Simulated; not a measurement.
**C₄H₅B: a spread of methods and bases**

Aim: run C₄H₅B under a spread of inputs, and see what each costs and gives.

The runs use an electronic-structure code, Gaussian basis; the settings change from run to run.

## Step 1: The geometry

The geometry comes from an earlier relaxation with PBE0-D4 in a triple-zeta def2 set; it is a stationary point, not always the lowest conformer.

10 atoms, charge 0, spin multiplicity 1.

Atoms are counted from 1 here; the program's logs count them from 0.

Bond lengths: B1–C2 1.533 Å, B1–H6 1.195 Å, B1–H7 1.196 Å, C2–C3 1.326 Å, C2–H8 1.089 Å, C3–C4 1.262 Å, C4–C5 1.312 Å, C5–H9 1.086 Å, C5–H10 1.086 Å. Angles: C2–B1–H6 119.4°, C2–B1–H7 120.4°, H6–B1–H7 120.2°, B1–C2–C3 120.6°, B1–C2–H8 122.1°, C3–C2–H8 117.3°, C2–C3–C4 178.2°, C3–C4–C5 180.0°, C4–C5–H9 121.3°, C4–C5–H10 121.4°, H9–C5–H10 117.3°.

Geometry (Å):

```xyz
10
charge 0, multiplicity 1
B    -1.21953   -1.87953    0.46472
C     0.01397   -1.07884    0.89596
C     0.34741    0.03873    0.26539
C     0.63432    1.09727   -0.35796
C     0.93359    2.19830   -1.00581
H    -1.88380   -1.48854   -0.44839
H    -1.51624   -2.88765    1.03643
H     0.64950   -1.39498    1.72231
H     0.32566    2.54757   -1.83511
H     1.79831    2.79656   -0.73454
```

## Step 2: RPBE/def2-SVP

This run has charge +1, multiplicity 2, restricted open-shell orbitals, D3(BJ) with three-body dispersion, high accuracy.

in.yaml reads:

```yaml
crystal:
  periodic: [false, false, false]
  atoms:
    - {symbol: B, position_ang: [-1.219529, -1.879526, 0.464718]}
    - {symbol: C, position_ang: [0.013973, -1.078836, 0.895958]}
    - {symbol: C, position_ang: [0.347410, 0.038726, 0.265392]}
    - {symbol: C, position_ang: [0.634320, 1.097269, -0.357962]}
    - {symbol: C, position_ang: [0.933593, 2.198304, -1.005811]}
    - {symbol: H, position_ang: [-1.883805, -1.488538, -0.448386]}
    - {symbol: H, position_ang: [-1.516236, -2.887645, 1.036432]}
    - {symbol: H, position_ang: [0.649503, -1.394984, 1.722308]}
    - {symbol: H, position_ang: [0.325661, 2.547572, -1.835108]}
    - {symbol: H, position_ang: [1.798312, 2.796561, -0.734541]}
basis:
  gaussian: {orbitals: def2-SVP}
total_charge: 1
magnetization: {spin_polarized: false, initial_magnetization: 1}
hamiltonian: {xc: {name: RPBE}, dispersion: d3bjatm}
accuracy: high
output: {forces: true}
```

Started as:

```console
> dft run in.yaml --threads 2 --pin off --events-out ev --progress --plain --max-ram 4352MiB
```

Log (excerpt; [...] marks lines left out):

```text
Functional definition: RPBE
  name "RPBE"
  cite "Hammer, Hansen & Nørskov, Phys. Rev. B 59, 7413 (1999) doi:10.1103/PhysRevB.59.7413"
  cite "Perdew, Burke & Ernzerhof, Phys. Rev. Lett. 77, 3865 (1996) doi:10.1103/PhysRevLett.77.3865"
[...]
2229 factors; integrals over basis functions are off by at most 1.9e-8 eV
[...]
mean field -4890.25253858 eV, -179.7134660607 hartree, gradient 3.4e-8 eV, S^2 0.750000; 8 other end points of the search recorded, 0 dependent functions left out
[...]
reference -4890.25254235 eV, -179.7134661991 hartree; 17, 16 occupied and 78, 79 virtual orbitals, 2229 factors
Total energy: -4891.21035094 eV, -179.7486650156 hartree
Atom 0 at    -1.219529    -1.879526     0.464718 Å, force    -1.428372    -0.321127    -1.009040 eV/Å
Atom 1 at     0.013973    -1.078836     0.895958 Å, force     1.542204     1.710628    -0.053348 eV/Å
Atom 2 at     0.347410     0.038726     0.265392 Å, force    -1.564492    -4.695449     2.507646 eV/Å
Atom 3 at     0.634320     1.097269    -0.357962 Å, force     0.960029     3.755995    -2.263832 eV/Å
Atom 4 at     0.933593     2.198304    -1.005811 Å, force    -0.135522    -0.617082     0.392194 eV/Å
Atom 5 at    -1.883805    -1.488538    -0.448386 Å, force    -0.106767     0.182469    -0.245782 eV/Å
Atom 6 at    -1.516236    -2.887645     1.036432 Å, force     0.174579    -0.403922     0.491722 eV/Å
Atom 7 at     0.649503    -1.394984     1.722308 Å, force     0.351368    -0.392069     0.644408 eV/Å
Atom 8 at     0.325661     2.547572    -1.835108 Å, force    -0.497030     0.288879    -0.673347 eV/Å
Atom 9 at     1.798312     2.796561    -0.734541 Å, force     0.704003     0.491679     0.209378 eV/Å
Dipole moment:     0.253853     0.384295    -0.093457 e Å
```

Wall time 13 s (2 threads of Arm Neoverse V2, shared host); peak memory 0.33 GiB.

Largest force 5.548 eV/Å.

## Step 3: B97/def2-SVPD

Set apart from the defaults: atoms shaken by 0.03 Å.

in.yaml reads:

```yaml
crystal:
  periodic: [false, false, false]
  atoms:
    - {symbol: B, position_ang: [-1.205081, -1.845129, 0.457684]}
    - {symbol: C, position_ang: [0.009907, -1.104823, 0.887958]}
    - {symbol: C, position_ang: [0.396895, 0.030315, 0.217307]}
    - {symbol: C, position_ang: [0.634244, 1.081491, -0.355612]}
    - {symbol: C, position_ang: [0.946148, 2.210127, -1.005072]}
    - {symbol: H, position_ang: [-1.949267, -1.513027, -0.453747]}
    - {symbol: H, position_ang: [-1.521692, -2.875362, 1.099322]}
    - {symbol: H, position_ang: [0.619324, -1.365729, 1.717581]}
    - {symbol: H, position_ang: [0.350138, 2.524902, -1.785731]}
    - {symbol: H, position_ang: [1.825195, 2.755107, -0.700334]}
basis:
  gaussian: {orbitals: def2-SVPD}
hamiltonian: {xc: {name: B97}}
output: {forces: true}
```

The command is unchanged.

Log (excerpt; [...] marks lines left out):

```text
Functional definition: B97
  name "B97"
  cite "Becke, J. Chem. Phys. 107, 8554 (1997) doi:10.1063/1.475007"
[...]
      + integral(e_c_pw_opposite_spin*poly(b97_u_opposite, cos0, cos1, cos2))
1155 factors; their error is unknown
[...]
mean field -4897.27607048 eV, -179.9715760972 hartree, gradient 1.2e-5 eV, S^2 0.000000; 0 other end points of the search recorded, 0 dependent functions left out
[...]
reference -4897.27609964 eV, -179.9715771688 hartree; 17, 17 occupied and 123, 123 virtual orbitals, 1155 factors
Total energy: -4897.27609964 eV, -179.9715771688 hartree
Atom 0 at    -1.205081    -1.845129     0.457684 Å, force    -1.889130    -1.801009     0.095466 eV/Å
Atom 1 at     0.009907    -1.104823     0.887958 Å, force     1.017744     2.479815    -1.481955 eV/Å
Atom 2 at     0.396895     0.030315     0.217307 Å, force    -1.571122    -4.709905     2.983170 eV/Å
Atom 3 at     0.634244     1.081491    -0.355612 Å, force     1.215846     4.025993    -2.498806 eV/Å
Atom 4 at     0.946148     2.210127    -1.005072 Å, force     0.842843    -1.722875     2.160570 eV/Å
Atom 5 at    -1.949267    -1.513027    -0.453747 Å, force     0.435779     0.042521     0.231825 eV/Å
Atom 6 at    -1.521692    -2.875362     1.099322 Å, force     0.185226     0.711045    -0.504948 eV/Å
Atom 7 at     0.619324    -1.365729     1.717581 Å, force     0.713160    -0.533937     1.000817 eV/Å
Atom 8 at     0.350138     2.524902    -1.785731 Å, force    -1.334244     1.011600    -1.991692 eV/Å
Atom 9 at     1.825195     2.755107    -0.700334 Å, force     0.383897     0.496752     0.005553 eV/Å
Dipole moment:     0.304047     0.450441    -0.107700 e Å
```

Run time: 5.5 s. Hardware: 2 threads of Arm Neoverse V2, shared host; peak memory 0.32 GiB.

Largest force 5.792 eV/Å, dipole 2.66 D.

## Step 4: wB97X/def2-TZVPP

This run has density fitting with def2-universal-jkfit, relativity set to scalar, high accuracy.

in.yaml reads:

```yaml
crystal:
  periodic: [false, false, false]
  atoms:
    - {symbol: B, position_ang: [-1.219529, -1.879526, 0.464718]}
    - {symbol: C, position_ang: [0.013973, -1.078836, 0.895958]}
    - {symbol: C, position_ang: [0.347410, 0.038726, 0.265392]}
    - {symbol: C, position_ang: [0.634320, 1.097269, -0.357962]}
    - {symbol: C, position_ang: [0.933593, 2.198304, -1.005811]}
    - {symbol: H, position_ang: [-1.883805, -1.488538, -0.448386]}
    - {symbol: H, position_ang: [-1.516236, -2.887645, 1.036432]}
    - {symbol: H, position_ang: [0.649503, -1.394984, 1.722308]}
    - {symbol: H, position_ang: [0.325661, 2.547572, -1.835108]}
    - {symbol: H, position_ang: [1.798312, 2.796561, -0.734541]}
basis:
  gaussian: {orbitals: def2-TZVPP, fitting: {mean_field: def2-universal-jkfit}}
hamiltonian: {xc: {name: wB97X}, pseudopotentials: {relativity: scalar}}
accuracy: high
output: {forces: true}
```

The command is unchanged.

Log (excerpt; [...] marks lines left out):

```text
Functional definition: wB97X
  name "wB97X"
  cite "Chai & Head-Gordon, J. Chem. Phys. 128, 084106 (2008) doi:10.1063/1.2834918"
  cite "Becke, J. Chem. Phys. 107, 8554 (1997) doi:10.1063/1.475007"
[...]
  # The coefficients of nought are those of the uniform gas.
[...]
      + exact_x_lr(omega)
[...]
      + integral(e_c_pw_opposite_spin*poly(b97_u_opposite, 1, cos1, cos2, cos3, cos4))
465 factors; integrals over basis functions are off by at most 9.6e-1 eV
465 factors; integrals over basis functions are off by at most 1.3e-6 eV
[...]
mean field -4904.44071103 eV, -180.2348717812 hartree, gradient 8.6e-8 eV, S^2 0.000000; 0 other end points of the search recorded, 0 dependent functions left out
[...]
reference -4904.44070723 eV, -180.2348716415 hartree; 17, 17 occupied and 208, 208 virtual orbitals, 465 factors
Total energy: -4904.44070723 eV, -180.2348716415 hartree
Relativity: scalar
Atom 0 at    -1.219529    -1.879526     0.464718 Å, force    -0.129243    -0.078546    -0.049115 eV/Å
Atom 1 at     0.013973    -1.078836     0.895958 Å, force     0.240430     0.236605     0.018283 eV/Å
Atom 2 at     0.347410     0.038726     0.265392 Å, force    -0.138244    -0.456742     0.255032 eV/Å
Atom 3 at     0.634320     1.097269    -0.357962 Å, force     0.120948     0.448834    -0.264980 eV/Å
Atom 4 at     0.933593     2.198304    -1.005811 Å, force    -0.022008    -0.085513     0.052199 eV/Å
Atom 5 at    -1.883805    -1.488538    -0.448386 Å, force     0.007338    -0.014388     0.018055 eV/Å
Atom 6 at    -1.516236    -2.887645     1.036432 Å, force    -0.005037     0.022712    -0.023324 eV/Å
Atom 7 at     0.649503    -1.394984     1.722308 Å, force    -0.042821     0.045759    -0.076429 eV/Å
Atom 8 at     0.325661     2.547572    -1.835108 Å, force     0.032203    -0.051581     0.071067 eV/Å
Atom 9 at     1.798312     2.796561    -0.734541 Å, force    -0.063566    -0.067139    -0.000790 eV/Å
Dipole moment:     0.200065     0.295533    -0.067540 e Å
```

Run time: 22 s. Hardware: 2 threads of Arm Neoverse V2, shared host; peak memory 0.64 GiB.

Largest force 0.541 eV/Å, dipole 1.74 D.

## Step 5: B3LYP5/aug-cc-pVTZ

Set apart from the defaults: charge +1, multiplicity 2, atoms shaken by 0.08 Å.

in.yaml reads:

```yaml
crystal:
  periodic: [false, false, false]
  atoms:
    - {symbol: B, position_ang: [-1.391947, -1.834977, 0.544233]}
    - {symbol: C, position_ang: [0.085099, -1.170568, 0.882250]}
    - {symbol: C, position_ang: [0.281626, 0.176911, 0.242497]}
    - {symbol: C, position_ang: [0.658021, 1.038621, -0.398732]}
    - {symbol: C, position_ang: [0.840937, 2.091974, -1.092336]}
    - {symbol: H, position_ang: [-1.786693, -1.414116, -0.480376]}
    - {symbol: H, position_ang: [-1.497330, -2.837896, 1.003589]}
    - {symbol: H, position_ang: [0.639333, -1.365957, 1.850458]}
    - {symbol: H, position_ang: [0.357705, 2.560266, -1.718037]}
    - {symbol: H, position_ang: [1.771065, 2.874393, -0.651467]}
basis:
  gaussian: {orbitals: aug-cc-pVTZ}
total_charge: 1
magnetization: {spin_polarized: true, initial_magnetization: 1}
hamiltonian: {xc: {name: B3LYP5}}
```

The command is unchanged.

Log (excerpt; [...] marks lines left out):

```text
Functional definition: B3LYP5
  name "B3LYP5"
  cite "Stephens, Devlin, Chabalowski & Frisch, J. Phys. Chem. 98, 11623 (1994) doi:10.1021/j100096a001"
  cite "Becke, Phys. Rev. A 38, 3098 (1988) doi:10.1103/PhysRevA.38.3098"
  cite "Lee, Yang & Parr, Phys. Rev. B 37, 785 (1988) doi:10.1103/PhysRevB.37.785"
  cite "Vosko, Wilk & Nusair, Can. J. Phys. 58, 1200 (1980) doi:10.1139/p80-159"
[...]
1343 factors; their error is unknown
[...]
mean field -4889.04855716 eV, -179.6692205594 hartree, gradient 3.2e-5 eV, S^2 0.773451; 2 other end points of the search recorded, 0 dependent functions left out
reference -4889.04885374 eV, -179.6692314586 hartree; 17, 16 occupied and 328, 329 virtual orbitals, 1343 factors
Total energy: -4889.04885374 eV, -179.6692314586 hartree
```

Wall time 27 s (2 threads of Arm Neoverse V2, shared host); peak memory 1.4 GiB.

⟨S²⟩ 0.773.

[end of part 1 of 2]
